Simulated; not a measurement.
# HfBiH2: what a guessed cell relaxes into, part 2 of 2

The task: take a trial cell of HfBiH2 to zero force and stress.

DFT PBE, scalar-relativistic, plane waves, PAW. Earlier steps stand in the parts before.

## Step 4: Relaxing again on a mesh for the new cell

The input, input.yaml:

```yaml
crystal:
  lattice:
    - [4.2460286379, 0.0, 0.0]
    - [0.0, 4.2460286379, 0.0]
    - [0.0, 0.0, 3.2225221765]
  atoms:
    - { symbol: Hf, position: [0.0, 0.0, 0.0] }
    - { symbol: Bi, position: [0.5, 0.5, 0.0] }
    - { symbol: H, position: [0.0, 0.5, 0.5] }
    - { symbol: H, position: [0.5, 0.0, 0.5] }
basis:
  ecutwfc: 420
kpoints:
  mp_grid: { grid: [12, 12, 14] }
hamiltonian:
  xc: pbe
scf:
  occupations: { method: gaussian, width: 0.1 }
output:
  forces: true
  stress: true
  eigenvalues: true
  write_density: true
  write_potential: true
  elf: true
  volumetric_format: npy
relax:
  adjacent_minimum: "off"
  f_tol: 0.01
  max_steps: 80
  cell: { stress_tol: 0.05 }
```

Launch:

```bash
dft run input.yaml --threads 1 --pin off --max-ram 2560MiB --backend cpu --events-out ev --progress --plain --runs-dir out
```

Log, cut to the lines that bear on the results:

```text
Warning: RAYON_NUM_THREADS=1 ignored (pool sized by the plan → 1); use --threads N
[...]
Pseudopotentials: kind: paw
Pseudopotential: Hf, paw, valence charge 26, recommended cutoff 420 eV (normal), Hf.paw
Pseudopotential: Bi, paw, valence charge 15, recommended cutoff 420 eV (normal), Bi.paw
Pseudopotential: H, paw, valence charge 1, recommended cutoff 420 eV (normal), H.paw
Functional definition: PBE
[...]
Crystal: 4 atoms, lattice volume = 58.098 Å³
Basis set: ecut = 420 eV, 1123 PW (Γ), exchange–correlation on 60×60×48 points (8 copies of the dense FFT grid, shifted against one another)
Bands: 26, of which v1, the nominal top of the filled ones, is band 22 counted from 1 (21 counted from 0)
Symmetry: 16 space group operations
Space group: P4/mmm (ITA 123), of the structure as read, at distance tolerance 3.9e-5 Å
k-points: 224 of 2016
[...]
--- Stress (GPa, compression-positive) ---
       -0.001746       0.000000       0.000000
        0.000000      -0.001746       0.000000
        0.000000       0.000000       0.000835
  P = ⅓ Tr σ = -0.0009 GPa (-0.009 kbar)
--- Band table (eV; the first three rows and the last of 224) ---
[... band rows left out ...]
[...]
--- Relaxed structure (3 steps of the walk, 2 accepted, 1 SCFs on fresh bases) ---
  F+E_penalty+E_count = -28147.13249305 eV   max|allowed force component| = 1.523e-28 eV/Å   (the final SCF, on the basis selected at the relaxed cell)
  cell:  # Å, volume = 58.1466 Å³
    - [4.246425738043096, -6.598109349024103e-36, 0.0]
    - [-6.598109349024103e-36, 4.246425738043096, 0.0]
    - [0.0, 0.0, 3.224610485506562]
  atoms:
    - { symbol: Hf, position: [-5.581207319481916e-36, 8.859059237272883e-38, 0.0] }
    - { symbol: Bi, position: [0.49999999999999994, 0.49999999999999994, 0.0] }
    - { symbol: H, position: [-2.657717771181864e-37, 0.49999999999999994, 0.49999999999999994] }
    - { symbol: H, position: [0.49999999999999994, -2.657717771181864e-37, 0.49999999999999994] }
```

It took 87 s on 1 thread of Arm Neoverse V1, shared host; peak memory 0.56 GiB.

Step by step:

```csv
step,E - E(step 1) (eV/cell),largest force component (eV/Å),pressure (GPa),volume (Å³)
1,0.0000,0.0000,0.06,58.10
2,0.0001,0.0000,-0.11,58.22
3,0.0000,0.0000,0.00,58.15
4,0.0000,0.0000,0.00,58.15
```

Step 1 is the start. Step 4 repeats the geometry before it on a plane-wave basis chosen anew for that cell, so its energy need not be comparable with the rows above. Step 2 was tried and not accepted.

|  | before | after | change |
| --- | --- | --- | --- |
| a (Å) | 4.246 | 4.246 | 0.0 % |
| b (Å) | 4.246 | 4.246 | 0.0 % |
| c (Å) | 3.223 | 3.225 | +0.1 % |
| volume (Å³/atom) | 14.52 | 14.54 | +0.1 % |
| shortest distance (Å) | 2.665 | 2.666 | 0.0 % |
| space group (0.01 Å) | P4/mmm | P4/mmm | same |

Forces and stress were held to the start's 16 operations: a distortion of lower symmetry was not tested.

Density in a lattice plane of the grid's cell (edges 4.25 and 3.22 Å, at 0.000 of the third edge), which holds Hf and H.

Ten even steps from ' ' (0.10 e/Å³) to '@' (35.47 e/Å³):
```
%%##==::..                              ..::==##
====::..                                  ..::==
::....                                      ....
                                                
                                                
                                                
                                                
                                                
                                                
                                                
                                                
                                                
::....                                      ....
====::..                                  ..::==
%%##==::..                              ..::==##
@@%%++--..                              ..--++%%
```
Columns run along the first of these edges and rows up along the second, over one cell in 24 and 16 even steps from the bottom left corner. Atoms in the plane (fractional): Hf at (1.00, 0.00), H at (0.50, 0.50).

ELF in the same plane.

Ten even steps from '0' (0.09) to '9' (1.00):
```
788763100011111000136788
887642000011111000024678
776520000122222100002567
554210001344544310001245
332100023567876532000123
222111235789998753211122
333333347899999874333333
444433357999999975333444
333333347899999874333333
222111235789998753211122
332100023567876532000123
554210001344544310001245
776520000122222100002567
887642000011111000024678
788763100011111000136788
778863100001110000136887
```
Columns run along the first of these edges and rows up along the second, over one cell in 24 and 16 even steps from the bottom left corner. Atoms in the plane (fractional): Hf at (1.00, 0.00), H at (0.50, 0.50).

Both are smooth fields of the valence electrons: close to the nuclei they are not physical.

The highest ELF values outside the cores: 1.00 at H; 0.54 on the Bi–Hf line, 1.4 Å from Bi; 0.49 on the Hf–Hf line, 1.5 Å from Hf.

## Step 5: Changed: hubbard.sites [{species: Hf, l: d, u_eff: 5.0}], hubbard.double_counting fll

The input, input.yaml:

```yaml
crystal:
  lattice:
    - [4.246425738, 0.0, 0.0]
    - [0.0, 4.246425738, 0.0]
    - [0.0, 0.0, 3.2246104855]
  atoms:
    - { symbol: Hf, position: [0.0, 0.0, 0.0] }
    - { symbol: Bi, position: [0.5, 0.5, 0.0] }
    - { symbol: H, position: [0.0, 0.5, 0.5] }
    - { symbol: H, position: [0.5, 0.0, 0.5] }
basis:
  ecutwfc: 420
kpoints:
  mp_grid: { grid: [12, 12, 14] }
hamiltonian:
  xc: pbe
  hubbard: { sites: [{ species: Hf, l: d, u_eff: 5.0 }], double_counting: fll }
scf:
  occupations: { method: gaussian, width: 0.1 }
output:
  forces: true
  eigenvalues: true
  stress: true
```

Launch:

```bash
dft run input.yaml --threads 1 --pin off --max-ram 2560MiB --backend cpu --events-out ev --progress --plain --runs-dir out
```

Log, cut to the lines that bear on the results:

```text
Warning: RAYON_NUM_THREADS=1 ignored (pool sized by the plan → 1); use --threads N
Hf: projections on atomic orbitals take those of the free atom [Kr 4d10] 4f14 5s2 5p6 5d2 6s2, of charge +0.00 (hamiltonian.pseudopotentials.projection_atoms); the dataset's partial waves leave at most 4.9e-5 of an orbital's norm unspanned inside its sphere
Bi: projections on atomic orbitals take those of the free atom [Xe 4f14] 5d10 6s2 6p3, of charge +0.00 (hamiltonian.pseudopotentials.projection_atoms); the dataset's partial waves leave at most 4.7e-5 of an orbital's norm unspanned inside its sphere
H: projections on atomic orbitals take those of the free atom 1s1, of charge +0.00 (hamiltonian.pseudopotentials.projection_atoms); the dataset's partial waves leave at most 1.2e-11 of an orbital's norm unspanned inside its sphere
[...]
[... 1 set-up line as earlier in the session ...]
[...]
SCF iter  10: F=-28142.438427 eV  HF=-28142.438427 eV  |F-HF|=1.28e-8  |Δ(HF+E_count)|=   1.67e-8  Δρ=3.67e-6  dr2=1.00e-8  ethr=1.75e-10  ⟨swp⟩=4.4  Hψ=20904  notcnv=0
[...]
SCF converged after 10 iterations
Free energy (F): -28142.438427 eV
[...]
E sigma→0 (E₀):  -28142.431640 eV
Entropy (-TS):   -0.013574 eV (-3.393 meV/atom)
Fermi energy:    15.010606 eV
[...]
--- Forces (eV/Å), atoms counted from 1 ---
  atom   1  Hf    -0.00000000     0.00000000     0.00000000
  atom   2  Bi     0.00000000     0.00000000     0.00000000
  atom   3  H      0.00000000    -0.00000000     0.00000000
  atom   4  H     -0.00000000    -0.00000000     0.00000000
[...]
--- Stress (GPa, compression-positive) ---
        7.159524       0.000000       0.000000
        0.000000       7.159524       0.000000
        0.000000       0.000000       4.867232
  P = ⅓ Tr σ = 6.3954 GPa (63.954 kbar)
--- Band table (eV; the first three rows and the last of 224) ---
[... band rows left out ...]
[...]
Occupation matrices written to <dir>
```

Wall time 33 s (1 thread of Arm Neoverse V1, shared host); peak memory 0.76 GiB.

```csv
run,ending,energy change,pressure (GPa),gap (eV),force (eV/Å),cycles,time
step 4,converged,0,0.0,0.00,0.00,-,87 s
variant,converged,+1.17 eV/atom (U changed: no physical gain or loss),6.4,0.00,0.00,10,33 s
```

Changing the Hubbard U moves the energy by +1.17 eV/atom, and the pressure goes from 0.0 to 6.4 GPa. The U term adds an energy of its own, so the shift says nothing about which run is better.

## Step 6: What came out

The summary covers parts 1 to 2. Changes of volume or cell count from the first structure of part 1.

```
                                                              quantity                                                                      value
                                symmetry at the end (tolerance 0.05 Å)                                               space group P4/mmm (No. 123)
                                                     conventional cell  a = 4.246 Å, b = 4.246 Å, c = 3.225 Å, α = 90.00°, β = 90.00°, γ = 90.00°
                                                                volume                                                              14.54 Å³/atom
energy over the elements (uncorrected; H, N, O, F and Cl as molecules)                                                              +0.63 eV/atom
                                                       gap on the mesh                                                               none (metal)
```

The space group P4/mmm (No. 123) is kept, and the volume per atom shrinks by 7.6 % from the first guess. The formation energy is positive, so the separate elements lie lower. No finished test with a distortion of lower symmetry is shown, so the end may be a saddle point. Spin-orbit coupling is left out for Bi, Hf.
